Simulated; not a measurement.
# SnBrCl3: from a guess to a relaxed structure, part 2 of 4

The task: take a trial cell of SnBrCl3 to zero force and stress.

DFT PBE, scalar-relativistic, plane waves, PAW.

**3. Rough relaxation on the coarse mesh**

input.yaml reads:

```yaml
crystal:
  lattice:
    - [3.31917682, 1.91632763, 4.12320918]
    - [-3.31917682, 1.91632763, 4.12320918]
    - [0.0, -3.83265526, 4.12320918]
  atoms:
    - { symbol: Sn, position: [0.5, 0.5, 0.5] }
    - { symbol: Br, position: [0.0, 0.0, 0.0] }
    - { symbol: Cl, position: [0.25178801, 0.0, 0.74821199] }
    - { symbol: Cl, position: [0.74821199, 0.25178801, 0.0] }
    - { symbol: Cl, position: [0.0, 0.74821199, 0.25178801] }
basis:
  ecutwfc: 420
kpoints:
  mp_grid: { grid: [3, 3, 3] }
hamiltonian:
  xc: pbe
scf:
  occupations: { method: gaussian, width: 0.1 }
  lower_state_search: "off"
output:
  forces: true
  stress: true
  eigenvalues: true
relax:
  adjacent_minimum: "off"
  f_tol: 0.04
  max_steps: 70
  cell: { stress_tol: 0.4 }
```

Started as:

```sh
dft run input.yaml --threads 1 --pin off --max-ram 2560MiB --backend cpu --events-out ev --progress --plain --runs-dir out
```

Standard output:

```text
Warning: RAYON_NUM_THREADS=1 ignored (pool sized by the plan → 1); use --threads N
Engine: dft, x86_64-unknown-linux-gnu
Pseudopotentials: kind: paw
Pseudopotential: Sn, paw, valence charge 14, recommended cutoff 420 eV (normal), Sn.paw
Pseudopotential: Br, paw, valence charge 7, recommended cutoff 420 eV (normal), Br.paw
Pseudopotential: Cl, paw, valence charge 7, recommended cutoff 420 eV (normal), Cl.paw
Functional definition: PBE
  parameter kappa = 0.804
  parameter beta = 0.06672455060314922
  exchange = pbe_x(kappa = kappa, mu = beta*pi^2/3)
  correlation = pbe_c(beta = beta)
Crystal: 5 atoms, lattice volume = 157.357 Å³
Basis set: ecut = 420 eV, 3085 PW (Γ), exchange–correlation on 80×80×80 points (8 copies of the dense FFT grid, shifted against one another)
Bands: 26, of which v1, the nominal top of the filled ones, is band 21 counted from 1 (20 counted from 0)
Symmetry: 6 space group operations
Space group: R32 (ITA 155), of the structure as read, at distance tolerance 5.4e-5 Å
k-points: 6 of 27 (time reversal used)
Non-local potential: Sn, projectors of the file, l = 0: 2, l = 1: 2, l = 2: 2, l = 3: 2
Non-local potential: Br, projectors of the file, l = 0: 2, l = 1: 2, l = 2: 2
Non-local potential: Cl, projectors of the file, l = 0: 2, l = 1: 2, l = 2: 2
PAW form: soft (Blöchl's): semilocal exchange-correlation on the pseudo side does not see the compensation charge
PAW one-centre angular grid: Sn, 590 points (default); XC on 64 Gauss nodes
PAW one-centre angular grid: Br, 110 points (default); XC on 64 Gauss nodes
PAW one-centre angular grid: Cl, 110 points (default); XC on 64 Gauss nodes
Initial density: superposition of atomic densities (neutral atoms: chi_scale 0, normalization atom), corrected by the library's trained network
Initial wavefunctions: pseudopotential atomic-orbital guess
Functional: x = pbe(κ = 0.804, μ = 0.2195149727645171), c = pbe(β = 0.06672455060314922)
SCF iter   1: F=—  HF=-12022.275122 eV  |F-HF|=—  |Δ(HF+E_count)|=         —  Δρ=8.56e-3  dr2=2.24e-1  ethr=1.77e-3  ⟨swp⟩=8.3  Hψ=1030  notcnv=0
preconditioner: auto → LDOS  [metal: Δε(μ)=0.038 eV  Ē_g=9.171 eV  σ=0.100 eV  W_gap=0.21  n_scr=20 (ndim 8)  ℏωp=15.1 eV  f_vac=0.137  D(μ)=10.19/eV (n_scr^D=100)  β→1.0]
SCF iter   2: F=—  HF=-12022.221003 eV  |F-HF|=—  |Δ(HF+E_count)|=   5.41e-2  Δρ=4.36e-3  dr2=6.69e-2  ethr=5.33e-4  ⟨swp⟩=2.7  Hψ=308  notcnv=0
SCF iter   3: F=—  HF=-12022.218718 eV  |F-HF|=—  |Δ(HF+E_count)|=   2.28e-3  Δρ=2.68e-3  dr2=4.41e-2  ethr=1.59e-4  ⟨swp⟩=1.3  Hψ=158  notcnv=0
SCF iter   4: F=—  HF=-12022.213744 eV  |F-HF|=—  |Δ(HF+E_count)|=   4.97e-3  Δρ=1.54e-3  dr2=6.44e-3  ethr=1.05e-4  ⟨swp⟩=2.0  Hψ=183  notcnv=0
SCF iter   5: F=—  HF=-12022.214112 eV  |F-HF|=—  |Δ(HF+E_count)|=   3.69e-4  Δρ=6.52e-4  dr2=7.60e-4  ethr=1.53e-5  ⟨swp⟩=2.2  Hψ=246  notcnv=0
SCF iter   6: F=—  HF=-12022.214434 eV  |F-HF|=—  |Δ(HF+E_count)|=   3.21e-4  Δρ=2.07e-4  dr2=1.30e-4  ethr=1.81e-6  ⟨swp⟩=2.0  Hψ=270  notcnv=0
SCF iter   7: F=—  HF=-12022.214451 eV  |F-HF|=—  |Δ(HF+E_count)|=   1.76e-5  Δρ=7.41e-5  dr2=9.57e-6  ethr=3.09e-7  ⟨swp⟩=2.3  Hψ=254  notcnv=0
SCF iter   8: F=—  HF=-12022.214430 eV  |F-HF|=—  |Δ(HF+E_count)|=   2.14e-5  Δρ=2.97e-5  dr2=1.74e-6  ethr=2.28e-8  ⟨swp⟩=2.0  Hψ=269  notcnv=0
SCF iter   9: F=—  HF=-12022.214430 eV  |F-HF|=—  |Δ(HF+E_count)|=   2.89e-8  Δρ=1.01e-5  dr2=2.86e-7  ethr=4.14e-9  ⟨swp⟩=2.0  Hψ=267  notcnv=0
SCF iter  10: F=-12022.214430 eV  HF=-12022.214430 eV  |F-HF|=4.35e-9  |Δ(HF+E_count)|=   2.90e-8  Δρ=3.00e-6  dr2=1.86e-8  ethr=2.38e-10  ⟨swp⟩=8.2  Hψ=835  notcnv=0
SCF 1 converged in 10 iterations: F = -12022.214430 eV  dr2 = 1.86e-8
relax step   1: F+E_penalty+E_count = -12022.21442995 eV  Δ(F+E_penalty+E_count) = +0.000e0 eV  max|allowed force component| = 3.032e1 eV/Å  Δτ_max = 0.0000 Å  P = +52.774 GPa  Ω = 157.357 Å³  (10 SCF iters, dr2 threshold 1.00e-7 eV, accepted)
Crystal: 5 atoms, lattice volume = 162.952 Å³
Basis set: ecut = 420 eV, 3229 PW (Γ), exchange–correlation on 80×80×80 points (8 copies of the dense FFT grid, shifted against one another)
Initial density: handed on by an earlier stage of this run
Initial wavefunctions: those handed on with the density
SCF iter   1: F=—  HF=-12036.689536 eV  |F-HF|=—  |Δ(HF+E_count)|=         —  Δρ=2.21e-2  dr2=1.49e0  ethr=3.10e-3  ⟨swp⟩=7.8  Hψ=887  notcnv=0
preconditioner: auto → LDOS  [metal: Δε(μ)=0.118 eV  Ē_g=8.462 eV  σ=0.100 eV  W_gap=0.49  n_scr=20 (ndim 8)  ℏωp=14.8 eV  f_vac=0.128  D(μ)=4.97/eV (n_scr^D=32)  β→1.0]
SCF iter   2: F=—  HF=-12036.377773 eV  |F-HF|=—  |Δ(HF+E_count)|=   3.12e-1  Δρ=1.04e-2  dr2=5.25e-1  ethr=3.10e-3  ⟨swp⟩=3.0  Hψ=360  notcnv=0
SCF iter   3: F=—  HF=-12036.317723 eV  |F-HF|=—  |Δ(HF+E_count)|=   6.00e-2  Δρ=6.91e-3  dr2=1.35e-1  ethr=1.25e-3  ⟨swp⟩=2.0  Hψ=234  notcnv=0
SCF iter   4: F=—  HF=-12036.291687 eV  |F-HF|=—  |Δ(HF+E_count)|=   2.60e-2  Δρ=2.70e-3  dr2=2.50e-2  ethr=3.23e-4  ⟨swp⟩=2.0  Hψ=256  notcnv=0
SCF iter   5: F=—  HF=-12036.288192 eV  |F-HF|=—  |Δ(HF+E_count)|=   3.50e-3  Δρ=4.48e-4  dr2=5.75e-4  ethr=5.95e-5  ⟨swp⟩=2.0  Hψ=231  notcnv=0
SCF iter   6: F=—  HF=-12036.288595 eV  |F-HF|=—  |Δ(HF+E_count)|=   4.03e-4  Δρ=1.56e-4  dr2=5.23e-5  ethr=1.37e-6  ⟨swp⟩=2.0  Hψ=297  notcnv=0
SCF iter   7: F=—  HF=-12036.288620 eV  |F-HF|=—  |Δ(HF+E_count)|=   2.55e-5  Δρ=9.16e-5  dr2=1.76e-5  ethr=1.24e-7  ⟨swp⟩=2.0  Hψ=281  notcnv=0
SCF iter   8: F=—  HF=-12036.288615 eV  |F-HF|=—  |Δ(HF+E_count)|=   5.54e-6  Δρ=2.14e-5  dr2=1.06e-6  ethr=4.19e-8  ⟨swp⟩=2.0  Hψ=280  notcnv=0
SCF iter   9: F=-12036.288615 eV  HF=-12036.288615 eV  |F-HF|=3.41e-9  |Δ(HF+E_count)|=   1.28e-7  Δρ=5.41e-6  dr2=6.49e-8  ethr=1.19e-9  ⟨swp⟩=8.0  Hψ=831  notcnv=0
SCF 2 converged in 9 iterations: F = -12036.288615 eV  dr2 = 6.49e-8
relax step   2: F+E_penalty+E_count = -12036.28861463 eV  Δ(F+E_penalty+E_count) = -1.407e1 eV  max|allowed force component| = 1.326e1 eV/Å  Δτ_max = 0.1927 Å  P = +25.486 GPa  Ω = 162.952 Å³  energy of the carried Pulay correction = -5.646e-4 eV  (9 SCF iters, dr2 threshold 5.00e-7 eV, accepted)
Crystal: 5 atoms, lattice volume = 177.148 Å³
Basis set: ecut = 420 eV, 3511 PW (Γ), exchange–correlation on 80×80×80 points (8 copies of the dense FFT grid, shifted against one another)
SCF iter   1: F=—  HF=-12042.286292 eV  |F-HF|=—  |Δ(HF+E_count)|=         —  Δρ=1.79e-2  dr2=2.04e0  ethr=3.10e-3  ⟨swp⟩=6.5  Hψ=802  notcnv=0
preconditioner: auto → LDOS  [insulator: Δε(μ)=0.123 eV  Ē_g=7.737 eV  σ=0.100 eV  W_gap=0.60  n_scr=26 (ndim 8)  ℏωp=14.2 eV  f_vac=0.172  D(μ)=3.79/eV (n_scr^D=20)  ε∞_Penn≈4.4  β→1.0]
SCF iter   2: F=—  HF=-12041.911898 eV  |F-HF|=—  |Δ(HF+E_count)|=   3.74e-1  Δρ=8.12e-3  dr2=3.25e-1  ethr=3.10e-3  ⟨swp⟩=3.0  Hψ=248  notcnv=0
SCF iter   3: F=—  HF=-12041.869235 eV  |F-HF|=—  |Δ(HF+E_count)|=   4.27e-2  Δρ=5.09e-3  dr2=3.89e-2  ethr=7.75e-4  ⟨swp⟩=2.2  Hψ=256  notcnv=0
SCF iter   4: F=—  HF=-12041.859802 eV  |F-HF|=—  |Δ(HF+E_count)|=   9.43e-3  Δρ=1.97e-3  dr2=1.47e-2  ethr=9.27e-5  ⟨swp⟩=2.0  Hψ=311  notcnv=0
SCF iter   5: F=—  HF=-12041.856617 eV  |F-HF|=—  |Δ(HF+E_count)|=   3.19e-3  Δρ=9.75e-4  dr2=3.25e-3  ethr=3.50e-5  ⟨swp⟩=2.8  Hψ=232  notcnv=0
SCF iter   6: F=—  HF=-12041.855702 eV  |F-HF|=—  |Δ(HF+E_count)|=   9.15e-4  Δρ=2.43e-4  dr2=2.25e-4  ethr=7.74e-6  ⟨swp⟩=2.0  Hψ=227  notcnv=0
SCF iter   7: F=—  HF=-12041.855643 eV  |F-HF|=—  |Δ(HF+E_count)|=   5.90e-5  Δρ=5.02e-5  dr2=5.21e-6  ethr=5.35e-7  ⟨swp⟩=2.3  Hψ=247  notcnv=0
SCF iter   8: F=-12041.855645 eV  HF=-12041.855645 eV  |F-HF|=2.30e-8  |Δ(HF+E_count)|=   1.61e-6  Δρ=1.15e-5  dr2=4.76e-7  ethr=1.19e-9  ⟨swp⟩=6.0  Hψ=914  notcnv=0
SCF 3 converged in 8 iterations: F = -12041.855645 eV  dr2 = 4.76e-7
relax step   3: F+E_penalty+E_count = -12041.85564490 eV  Δ(F+E_penalty+E_count) = -5.567e0 eV  max|allowed force component| = 6.523e0 eV/Å  Δτ_max = 0.0977 Å  P = +11.383 GPa  Ω = 177.148 Å³  energy of the carried Pulay correction = -1.913e-3 eV  (8 SCF iters, dr2 threshold 5.00e-7 eV, accepted)
[... from here on, the SCF cycles and remarks between the steps are left out ...]
relax step   4: F+E_penalty+E_count = -12044.84544081 eV  Δ(F+E_penalty+E_count) = -2.990e0 eV  max|allowed force component| = 3.306e0 eV/Å  Δτ_max = 0.1361 Å  P = +4.516 GPa  Ω = 178.218 Å³  energy of the carried Pulay correction = -2.010e-3 eV  (8 SCF iters, dr2 threshold 5.00e-7 eV, accepted)
relax step   5: F+E_penalty+E_count = -12046.44398569 eV  Δ(F+E_penalty+E_count) = -1.599e0 eV  max|allowed force component| = 1.641e0 eV/Å  Δτ_max = 0.1834 Å  P = +1.659 GPa  Ω = 169.426 Å³  energy of the carried Pulay correction = -1.194e-3 eV  (9 SCF iters, dr2 threshold 5.00e-7 eV, accepted)
relax step   6: F+E_penalty+E_count = -12046.84543025 eV  Δ(F+E_penalty+E_count) = -4.014e-1 eV  max|allowed force component| = 1.060e0 eV/Å  Δτ_max = 0.1192 Å  P = +0.537 GPa  Ω = 170.284 Å³  energy of the carried Pulay correction = -1.275e-3 eV  (9 SCF iters, dr2 threshold 5.00e-7 eV, accepted)
relax step   7: F+E_penalty+E_count = -12047.28143756 eV  Δ(F+E_penalty+E_count) = -4.360e-1 eV  max|allowed force component| = 4.293e-1 eV/Å  Δτ_max = 0.1899 Å  P = +1.001 GPa  Ω = 155.629 Å³  energy of the carried Pulay correction = +1.785e-4 eV  (9 SCF iters, dr2 threshold 5.00e-7 eV, accepted)
relax step   8: F+E_penalty+E_count = -12047.40272103 eV  Δ(F+E_penalty+E_count) = -1.213e-1 eV  max|allowed force component| = 2.523e-1 eV/Å  Δτ_max = 0.0841 Å  P = -0.348 GPa  Ω = 157.865 Å³  energy of the carried Pulay correction = -5.207e-5 eV  (8 SCF iters, dr2 threshold 5.00e-7 eV, accepted)
relax step   9: F+E_penalty+E_count = -12047.56593952 eV  Δ(F+E_penalty+E_count) = -1.632e-1 eV  max|allowed force component| = 1.472e-1 eV/Å  Δτ_max = 0.1871 Å  P = -0.218 GPa  Ω = 149.368 Å³  energy of the carried Pulay correction = +8.419e-4 eV  (8 SCF iters, dr2 threshold 5.00e-7 eV, accepted)
relax step  10: F+E_penalty+E_count = -12047.62291726 eV  Δ(F+E_penalty+E_count) = -5.698e-2 eV  max|allowed force component| = 6.325e-2 eV/Å  Δτ_max = 0.1945 Å  P = +0.726 GPa  Ω = 142.308 Å³  energy of the carried Pulay correction = +1.623e-3 eV  (8 SCF iters, dr2 threshold 5.00e-7 eV, accepted)
relax step  11: F+E_penalty+E_count = -12047.63708393 eV  Δ(F+E_penalty+E_count) = -1.417e-2 eV  max|allowed force component| = 3.393e-2 eV/Å  Δτ_max = 0.0643 Å  P = +0.387 GPa  Ω = 143.799 Å³  energy of the carried Pulay correction = +1.455e-3 eV  (8 SCF iters, dr2 threshold 5.00e-7 eV, accepted)
relax step  12: F+E_penalty+E_count = -12047.64794028 eV  Δ(F+E_penalty+E_count) = -1.086e-2 eV  max|allowed force component| = 1.409e-2 eV/Å  Δτ_max = 0.0990 Å  P = +0.120 GPa  Ω = 145.056 Å³  energy of the carried Pulay correction = +1.315e-3 eV  (10 SCF iters, dr2 threshold 5.00e-7 eV, accepted)
relax step  13: F+E_penalty+E_count = -12047.65753294 eV  Δ(F+E_penalty+E_count) = -9.593e-3 eV  max|allowed force component| = 1.184e-2 eV/Å  Δτ_max = 0.1488 Å  P = +0.025 GPa  Ω = 145.496 Å³  energy of the carried Pulay correction = +1.266e-3 eV  (12 SCF iters, accepted)
Basis set: ecut = 420 eV, 2825 PW (Γ), exchange–correlation on 72×72×72 points (8 copies of the dense FFT grid, shifted against one another)
Initial wavefunctions: pseudopotential atomic-orbital guess (no wavefunctions were taken with the density)
iter 1 solved again at ethr=5.25e-7 eV; its pass at ethr=3.10e-3 eV (dr2=2.21e-4 eV) is discarded
SCF iter   1: F=—  HF=-12047.659887 eV  |F-HF|=—  |Δ(HF+E_count)|=         —  Δρ=1.46e-4  dr2=3.55e-6  ethr=5.25e-7  ⟨swp⟩=3.3  Hψ=1243  notcnv=0
preconditioner: auto → LDOS  [metal: Δε(μ)=0.006 eV  Ē_g=10.036 eV  σ=0.100 eV  W_gap=0.03  n_scr=26 (ndim 8)  ℏωp=17.4 eV  f_vac=0.034  D(μ)=16.84/eV (n_scr^D=250)  β→1.0]
SCF iter   2: F=—  HF=-12047.660031 eV  |F-HF|=—  |Δ(HF+E_count)|=   1.44e-4  Δρ=1.43e-5  dr2=4.62e-7  ethr=8.44e-9  ⟨swp⟩=2.0  Hψ=276  notcnv=0
SCF iter   3: F=—  HF=-12047.660031 eV  |F-HF|=—  |Δ(HF+E_count)|=   3.96e-9  Δρ=1.47e-5  dr2=2.25e-7  ethr=1.10e-9  ⟨swp⟩=2.2  Hψ=230  notcnv=0
SCF iter   4: F=—  HF=-12047.660031 eV  |F-HF|=—  |Δ(HF+E_count)|=   3.14e-8  Δρ=4.89e-6  dr2=2.47e-8  ethr=5.36e-10  ⟨swp⟩=2.0  Hψ=162  notcnv=0
SCF iter   5: F=—  HF=-12047.660031 eV  |F-HF|=—  |Δ(HF+E_count)|=   2.82e-9  Δρ=2.28e-6  dr2=1.29e-8  ethr=5.88e-11  ⟨swp⟩=2.0  Hψ=186  notcnv=0
SCF iter   6: F=—  HF=-12047.660031 eV  |F-HF|=—  |Δ(HF+E_count)|=  9.60e-10  Δρ=1.23e-6  dr2=4.66e-9  ethr=3.08e-11  ⟨swp⟩=1.0  Hψ=156  notcnv=0
SCF iter   7: F=-12047.660031 eV  HF=-12047.660031 eV  |F-HF|=1.00e-9  |Δ(HF+E_count)|=  9.17e-10  Δρ=6.15e-7  dr2=1.18e-9  ethr=7.62e-12  ⟨swp⟩=5.3  Hψ=543  notcnv=0
SCF 14 converged in 7 iterations: F = -12047.660031 eV  dr2 = 1.18e-9
relax step  14: F+E_penalty+E_count = -12047.66003063 eV  Δ(F+E_penalty+E_count) = -2.498e-3 eV  max|allowed force component| = 1.183e-2 eV/Å  Δτ_max = 0.0000 Å  P = +0.042 GPa  Ω = 145.496 Å³  stress off target by 1.44e-1 GPa  SCF on the basis re-selected at this cell (its energy is not comparable with the rows above)  (7 SCF iters)
basis re-selected at this cell: Δ(F+E_penalty+E_count) = -2.498e-3 eV, ΔP = +0.016 GPa vs the last step (what re-selecting the basis moved, of the pressure what is left beyond the Pulay correction that the steps carried, after the strain that the cell walked since its last selection, with what the two solves' SCF thresholds leave and, on support functions, any second-order correction that the steps lacked; it is no measure of the basis error at this ecutwfc). The dense FFT grid was sized anew with the basis: this SCF ran on 36×36×36 points, the steps before it on 40×40×40, so part of this shift can come from that change (see relax.cell in the input reference). This SCF's stress stands 1.44e-1 GPa from its target on what of the cell is left free (relax.cell.stress_tol is 4.00e-1 GPa) and its largest allowed force component is 1.18e-2 eV/Å (relax.f_tol is 4.00e-2 eV/Å): within both
SCF converged after 7 iterations
Free energy (F): -12047.660031 eV
Harris-Foulkes:  -12047.660031 eV  (|F-HF|=1.00e-9)
Internal energy: -12047.575833 eV  (E = F + TS)
E sigma→0 (E₀):  -12047.617932 eV
Entropy (-TS):   -0.084198 eV (-16.840 meV/atom)
Fermi energy:    2.482478 eV
--- Per-component energies (eV) ---
  E_band       = -274.471625
  E_kinetic    = 797.190008
  E_local      = -2439.963031  (includes V_loc(G=0)·N_el)
  E_nonlocal   = 123.688303
  E_hartree    = 1080.899806
  E_xc         = -963.374789
  E_vxc        = -558.909301  (∫ρ·V_xc dr)
  E_paw        = -8361.408369  (= ΣΔE_a)
  E_vpaw       = -358.277566  (= ΣTr[D̂ρ^β])
  E_aug_tail   = 0.000272  (compensation charges beyond the density's cutoff)
  E_ewald      = -2284.608033
  E_smearing   = -0.084198  (= −TS)
  E_closure    = 0.000000  (closes the sum)
  Σ components = -12047.660031   (vs F -12047.660031, Δ=0.00e0)
--- Forces (eV/Å), atoms counted from 1 ---
  atom   1  Sn     0.00000000     0.00000000     0.00000000
  atom   2  Br    -0.00000000     0.00000000    -0.00000000
  atom   3  Cl    -0.00591731    -0.01024908     0.00000000
  atom   4  Cl     0.01183462    -0.00000000     0.00000000
  atom   5  Cl    -0.00591731     0.01024908    -0.00000000
  max |Σ_I F_I| component: 6.94e-18 eV/Å
--- Stress (GPa, compression-positive) ---
        0.134339       0.000000       0.000000
        0.000000       0.134339      -0.000000
        0.000000      -0.000000      -0.143752
  P = ⅓ Tr σ = 0.0416 GPa (0.416 kbar)
--- Band table (eV; the first three rows and the last of 6) ---
  k-point 0: bands = ["-18.9436", "-18.9436", "-18.8622", "-18.8622", "-18.8527", "-12.3823", "-11.3564", "-11.3564", "-10.1366", "-2.3466", "-2.1917", "-2.1917", "-1.7331", "0.5175", "0.5175", "0.5651", "0.8874", "0.8874", "0.9578", "2.4604", "2.5405", "2.5405", "9.1375", "9.7103", "9.7103", "9.9234"]
  k-point 1: bands = ["-18.9436", "-18.9299", "-18.8626", "-18.8623", "-18.8529", "-12.1927", "-11.6102", "-11.3535", "-10.1527", "-3.5384", "-2.1935", "-2.0769", "-0.0142", "0.4053", "0.5329", "0.7393", "0.8055", "0.9362", "1.5955", "2.0380", "2.3294", "2.4049", "7.4750", "9.3609", "9.6387", "10.2048"]
  k-point 2: bands = ["-18.9368", "-18.9229", "-18.8629", "-18.8625", "-18.8532", "-12.0398", "-11.6240", "-11.5225", "-10.1652", "-4.5167", "-2.0409", "-0.7901", "-0.0316", "0.3285", "0.3883", "0.5774", "0.7142", "1.2456", "2.1102", "2.1626", "2.4370", "2.4866", "6.8089", "7.3493", "9.0039", "11.0432"]
  k-point 5: bands = ["-18.9229", "-18.9228", "-18.8630", "-18.8630", "-18.8535", "-11.8976", "-11.6740", "-11.6174", "-10.1683", "-5.3106", "-0.7140", "-0.6449", "-0.1997", "-0.1624", "-0.1283", "1.1348", "1.1511", "1.2875", "2.1379", "2.4497", "2.4808", "2.9924", "6.3763", "6.5886", "7.2572", "11.0183"]
--- Relaxed structure (13 steps of the walk, 13 accepted, 1 SCFs on fresh bases) ---
  F+E_penalty+E_count = -12047.66003063 eV   max|allowed force component| = 1.183e-2 eV/Å   (the final SCF, on the basis selected at the relaxed cell)
  cell:  # Å, volume = 145.4962 Å³
    - [3.6517819453408085, 2.108357289164331, 3.1495698060677086]
    - [-3.6517819453408085, 2.108357289164331, 3.1495698060677086]
    - [-7.185015300415473e-17, -4.216714578328662, 3.1495698060677086]
  atoms:
    - { symbol: Sn, position: [0.5, 0.5, 0.5] }
    - { symbol: Br, position: [1.2219871072190084e-18, -1.7047781703160776e-18, 4.827910630970693e-19] }
    - { symbol: Cl, position: [0.5073999107084642, -5.551115123125783e-17, 0.49260008929153576] }
    - { symbol: Cl, position: [0.49260008929153576, 0.5073999107084642, -5.551115123125783e-17] }
    - { symbol: Cl, position: [1.1102230246251565e-16, 0.49260008929153576, 0.5073999107084641] }
```

Wall time 42 s (1 thread of Intel Xeon Platinum 8488C (Sapphire Rapids), shared host); peak memory 0.43 GiB.

Relaxation path:

```csv
step,energy from step 1 (eV/cell),largest force component (eV/Å),pressure (GPa),volume (Å³)
1,0.0000,30.3171,52.77,157.36
2,-14.0742,13.2564,25.49,162.95
3,-19.6412,6.5229,11.38,177.15
4,-22.6310,3.3064,4.52,178.22
5,-24.2296,1.6412,1.66,169.43
6,-24.6310,1.0604,0.54,170.28
7,-25.0670,0.4293,1.00,155.63
8,-25.1883,0.2523,-0.35,157.87
9,-25.3515,0.1472,-0.22,149.37
10,-25.4085,0.0633,0.73,142.31
11,-25.4227,0.0339,0.39,143.80
12,-25.4335,0.0141,0.12,145.06
13,-25.4431,0.0118,0.03,145.50
14,-25.4456,0.0118,0.04,145.50
```

Step 1 is the start. Step 14 repeats the geometry before it on a plane-wave basis chosen anew for that cell, so its energy need not be comparable with the rows above.

Lengths and angles in the start's conventional setting:

|  | before | after | change |
| --- | --- | --- | --- |
| a (Å) | 6.638 | 7.304 | +10.0 % |
| b (Å) | 6.638 | 7.304 | +10.0 % |
| c (Å) | 12.370 | 9.449 | -23.6 % |
| volume (Å³/atom) | 31.47 | 29.10 | -7.5 % |
| shortest distance (Å) | 1.671 | 2.632 | +57.5 % |
| space group (0.01 Å) | R32 | R32 | same |

Forces and stress were held to the start's 6 operations: a distortion of lower symmetry was not tested.

(Part 2 of 4 ends here.)
